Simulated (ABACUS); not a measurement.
# AlSn (P-6m2) in ABACUS: a series of runs

The runs below take AlSn through relaxation of cell and atoms, with PBE.

Program: ABACUS 3.10.1. These are calculated values, not measurements. Logs are shortened: lines on timing, memory, paths and dates and some standing lists are left out, and cuts for length are marked.

## 1. Starting point

Symmetry: P-6m2, No. 187, hexagonal system. Conventional cell: a = 4.198 Å, b = 4.198 Å, c = 3.307 Å, α = 90.00°, β = 90.00°, γ = 120.00°. Sn (site symmetry -6m2) is surrounded by 6 Al at 2.93 Å and 2 Sn at 3.31 Å. Around Al (site symmetry -6m2) lie 6 Sn at 2.93 Å and 2 Al at 3.31 Å.

The cell comes from a database or a generator and needn't be the stable form of this composition.

## 2. Relaxation of cell and atoms, PBE, target pressure 20 GPa, at which the enthalpy is minimised

Contents of INPUT:

```
INPUT_PARAMETERS
suffix              AlSn
calculation         cell-relax
basis_type          lcao
pseudo_dir          ./
orbital_dir         ./
symmetry            1
dft_functional      pbe
ecutwfc             100
pseudo_rcut         7
nspin               1
nbands              13
ks_solver           genelpa
smearing_method     fd
smearing_sigma      0.00367493
scf_thr             1e-07
scf_nmax            100
mixing_type         broyden
mixing_beta         0.7
cal_force           1
cal_stress          1
out_mul             1
relax_nmax          60
force_thr_ev        0.02
relax_method        cg
out_stru            1
stress_thr          0.2
press1              200
press2              200
press3              200
```

Contents of STRU:

```
ATOMIC_SPECIES
Sn 118.7100 Sn.upf
Al 26.9815 Al.upf

NUMERICAL_ORBITAL
Sn_confined-atom_8au_2s2p2d.orb
Al_confined-atom_8au_2s2p1d.orb

LATTICE_CONSTANT
1.8897261246

LATTICE_VECTORS
4.1981056157 0.0000000000 0.0000000000
-2.0990528078 3.6356661109 0.0000000000
0.0000000000 0.0000000000 3.3068470000

ATOMIC_POSITIONS
Direct

Sn
0.0
1
0.3333333333 0.6666666667 0.5000000000 1 1 1

Al
0.0
1
0.0000000000 0.0000000000 0.0000000000 1 1 1
```

Contents of KPT:

```
K_POINTS
0
Gamma
5 5 6 0 0 0
```

Potentials or basis: PseudoDojo NC SR 0.4.1 PBE standard, DZP LCAO (the cutoffs set its grid).

Command:

```console
$ OMP_NUM_THREADS=1 mpirun -np 4 abacus > log
```

running log:

```text
ABACUS v3.10.1

               Atomic-orbital Based Ab-initio Computation at UStc

 ------------------------------------------------------------------------------------

 READING GENERAL INFORMATION
                           global_out_dir = OUT.AlSn/
                           global_in_card = INPUT
                               pseudo_dir = ./
                              orbital_dir = ./
                                    DSIZE = 4
                                    GSIZE = 1

 READING UNITCELL INFORMATION
                                    ntype = 2
                  lattice constant (Bohr) = 1.88973
              lattice constant (Angstrom) = 1

 READING ATOM TYPE 1
                               atom label = Sn
                      L=0, number of zeta = 2
                      L=1, number of zeta = 2
                      L=2, number of zeta = 2
             number of atom for this type = 1

 READING ATOM TYPE 2
                               atom label = Al
                      L=0, number of zeta = 2
                      L=1, number of zeta = 2
                      L=2, number of zeta = 1
             number of atom for this type = 1

                        TOTAL ATOM NUMBER = 2
DIRECT COORDINATES
    atom                   x                   y                   z     mag                  vx                  vy                  vz
taud_Sn1            0.3333333333        0.6666666667        0.5000000000  0.0000        0.0000000000        0.0000000000        0.0000000000
taud_Al1            0.0000000000        0.0000000000        0.0000000000  0.0000        0.0000000000        0.0000000000        0.0000000000

                          Volume (Bohr^3) = 340.603
                             Volume (A^3) = 50.472

 Lattice vectors: (Cartesian coordinate: in unit of a_0)
             +4.19811                  +0                  +0
             -2.09905            +3.63567                  +0
                   +0                  +0            +3.30685
 Reciprocal vectors: (Cartesian coordinate: in unit of 2 pi/a_0)
            +0.238203           +0.137526                  -0
                   -0           +0.275053                  -0
                   +0                  -0           +0.302403
 The esolver type has been set to : ksdft_lcao

                PAO radial cut off (Bohr) = 7

 Read in pseudopotential file is Sn.upf
                     pseudopotential type = NC
          exchange-correlation functional = PBE
                 nonlocal core correction = 1
                        valence electrons = 14
                                     lmax = 2
                           number of zeta = 3
                     number of projectors = 6
                           L of projector = 0
[... 5 lines left out ...]
                PAO radial cut off (Bohr) = 7

 Read in pseudopotential file is Al.upf
                     pseudopotential type = NC
          exchange-correlation functional = PBE
                 nonlocal core correction = 1
                        valence electrons = 3
                                     lmax = 2
                           number of zeta = 2
[... 128 lines left out ...]
       6  0.00000000  0.00000000  0.16666667  0.0133      25
[... 12 lines left out ...]
      19 -0.20000000  0.40000000  0.50000000  0.0400      81
      20  0.40000000  0.40000000  0.50000000  0.0400      82

                               nkstot now = 20
[... K-POINTS DIRECT COORDINATES: 20 rows ...]

           k-point number in this process = 20
       minimum distributed K point number = 20
[... stars of the k points ...]

[... K-POINTS CARTESIAN COORDINATES: 20 rows ...]

[... K-POINTS DIRECT COORDINATES: 20 rows ...]

 SETUP PLANE WAVES FOR WAVE FUNCTIONS
     energy cutoff for wavefunc (unit:Ry) = 100
              fft grid for wave functions = [ 54, 54, 40 ]
                    number of plane waves = 7251
                         number of sticks = 511

 PARALLEL PW FOR WAVE FUNCTIONS
     PROC   COLUMNS(POT)             PW
        1            127           1813
        2            127           1813
        3            127           1813
        4            130           1812
 --------------- sum -------------------
        4            511           7251

 SET NONLOCAL PSEUDOPOTENTIAL PROJECTORS
 SET NONLOCAL PSEUDOPOTENTIAL PROJECTORS
 max number of nonlocal projetors among all species is 6

 -------------------------------------------
 STEP OF RELAXATION : 1
 -------------------------------------------

 SETUP SEARCHING RADIUS FOR PROGRAM TO SEARCH ADJACENT ATOMS
                  longest orb rcut (Bohr) = 8
   longest nonlocal projector rcut (Bohr) = 2.66
                     search radius (Bohr) = 21.3
              searching radius is (Bohr)) = 21.3
         searching radius unit is (Bohr)) = 1.89
                         PeriodicBoundary = 1
                        Radius(unit:lat0) = 11.3
                                   glayer = [ 5, 5, 5 ]
                             glayer_minus = [ 4, 4, 4 ]

Find the coordinate range of the input atom(unit:lat0).
                                  min_tau = [ -25.2, -14.5, -13.2 ]
                                  max_tau = [ 25.2, 17, 14.9 ]
                                BoxNumber = [ 9, 9, 9 ]

 SETUP EXTENDED REAL SPACE GRID FOR GRID INTEGRATION
                          real space grid = [ 54, 54, 40 ]
                 big cell numbers in grid = [ 18, 18, 8 ]
             meshcell numbers in big cell = [ 3, 3, 5 ]
                        extended fft grid = [ 21, 21, 11 ]
                dimension of extened grid = [ 61, 61, 31 ]
                            UnitCellTotal = 125
              Atom number in sub-FFT-grid = 2
    Local orbitals number in sub-FFT-grid = 31
                                ParaV.nnr = 24544
                                 init_chg = atomic

 LCAO ALGORITHM --------------- ION=   1  ELEC=   1--------------------------------

 Density error is 0.0392985665816
----------------------------------------------------------
     Energy           Rydberg                 eV
----------------------------------------------------------
 E_KohnSham     -162.2049063804      -2206.9109703302
 E_Harris       -162.7617948979      -2214.4878273189
 E_Fermi        0.5954369052         8.1013347099
----------------------------------------------------------
[... 380 lines left out ...]
 Largest gradient in stress is 30.325516 kbar.
 Threshold is 0.200000 kbar.

 Relaxation is not converged yet!
Too many Brent steps, let's do next CG step
DIRECT COORDINATES
    atom                   x                   y                   z     mag                  vx                  vy                  vz
taud_Sn1            0.3333333333        0.6666666667        0.5000000000  0.0000        0.0000000000        0.0000000000        0.0000000000
taud_Al1            0.0000000000        0.0000000000        0.0000000000  0.0000        0.0000000000        0.0000000000        0.0000000000

                          Volume (Bohr^3) = 239.672157
                             Volume (A^3) = 35.515707
[... 341 lines left out ...]
 Largest gradient in stress is 151.963077 kbar.
 Threshold is 0.200000 kbar.

 Relaxation is not converged yet!
Too many Brent steps, let's do next CG step
DIRECT COORDINATES
    atom                   x                   y                   z     mag                  vx                  vy                  vz
taud_Sn1            0.3333333333        0.6666666667        0.5000000000  0.0000        0.0000000000        0.0000000000        0.0000000000
taud_Al1            0.0000000000        0.0000000000        0.0000000000  0.0000        0.0000000000        0.0000000000        0.0000000000

                          Volume (Bohr^3) = 310.722137
                             Volume (A^3) = 46.044215
[... 771 lines left out ...]
 Largest gradient in stress is 0.014738 kbar.
 Threshold is 0.200000 kbar.

 Relaxation is converged!

 --------------------------------------------
 !FINAL_ETOT_IS -2206.3778078595037186 eV
 --------------------------------------------
```

Wall time 41 s (4 MPI ranks of Intel Xeon 6975P-C (Granite Rapids), shared host); peak memory 0.4 GiB.

Results:

```
Free energy                                            : -2206.3778 eV
Relaxed volume                                         : 20.06 Å³/atom
Relaxed cell                                           : a = 3.847 Å, b = 3.847 Å, c = 3.130 Å, α = 90.00°, β = 90.00°, γ = 120.00°
Space group after relaxing (to 0.05 Å)                 : P-6m2 (No. 187)
Energy change on relaxing (the enthalpy is what falls) : +272.1 meV/atom
Ionic steps                                            : 16
Pressure after relaxing                                : 20.0 GPa
Mulliken charges                                       : Sn +0.14; Al -0.14 e
```

The path:
```csv
step,energy change (eV),largest force (eV/Å),pressure (GPa),volume (Å³)
1,0.0000,0.0000,0.52,50.47
2,3.1852,0.0000,78.96,30.62
3,0.2901,0.0000,13.27,42.72
4,0.4678,0.0000,18.19,40.91
5,1.4167,0.0000,40.58,35.52
6,0.0317,0.0000,2.75,48.25
7,0.0889,0.0000,6.06,46.04
8,0.0889,0.0000,6.06,46.04
9,0.0889,0.0000,6.06,46.04
10,1.6644,0.0000,46.22,34.52
11,0.4411,0.0000,17.46,41.02
12,0.5204,0.0000,19.56,40.33
13,0.5329,0.0000,19.68,40.21
14,0.5314,0.0000,19.66,40.22
15,0.5571,0.0000,20.34,40.01
16,0.5441,0.0000,20.00,40.12
```

Final structure:
```cif
data_structure
_symmetry_space_group_name_H-M 'P 1'
_symmetry_Int_Tables_number 1
_cell_length_a 3.8470
_cell_length_b 3.8470
_cell_length_c 3.1300
_cell_angle_alpha 90.000
_cell_angle_beta 90.000
_cell_angle_gamma 120.000
_cell_volume 40.12
loop_
_atom_site_label
_atom_site_type_symbol
_atom_site_fract_x
_atom_site_fract_y
_atom_site_fract_z
_atom_site_occupancy
Sn1 Sn 0.33333 0.66667 0.50000 1
Al1 Al 0.00000 0.00000 0.00000 1
```

Caveat: the atomic orbitals were generated for these runs and aren't a published set; the volume moved by over 15 %; Mulliken charges move with the basis; the basis of atomic orbitals isn't converged, which shifts pressures, moduli and gaps.

(Part 1 of 2 ends here.)
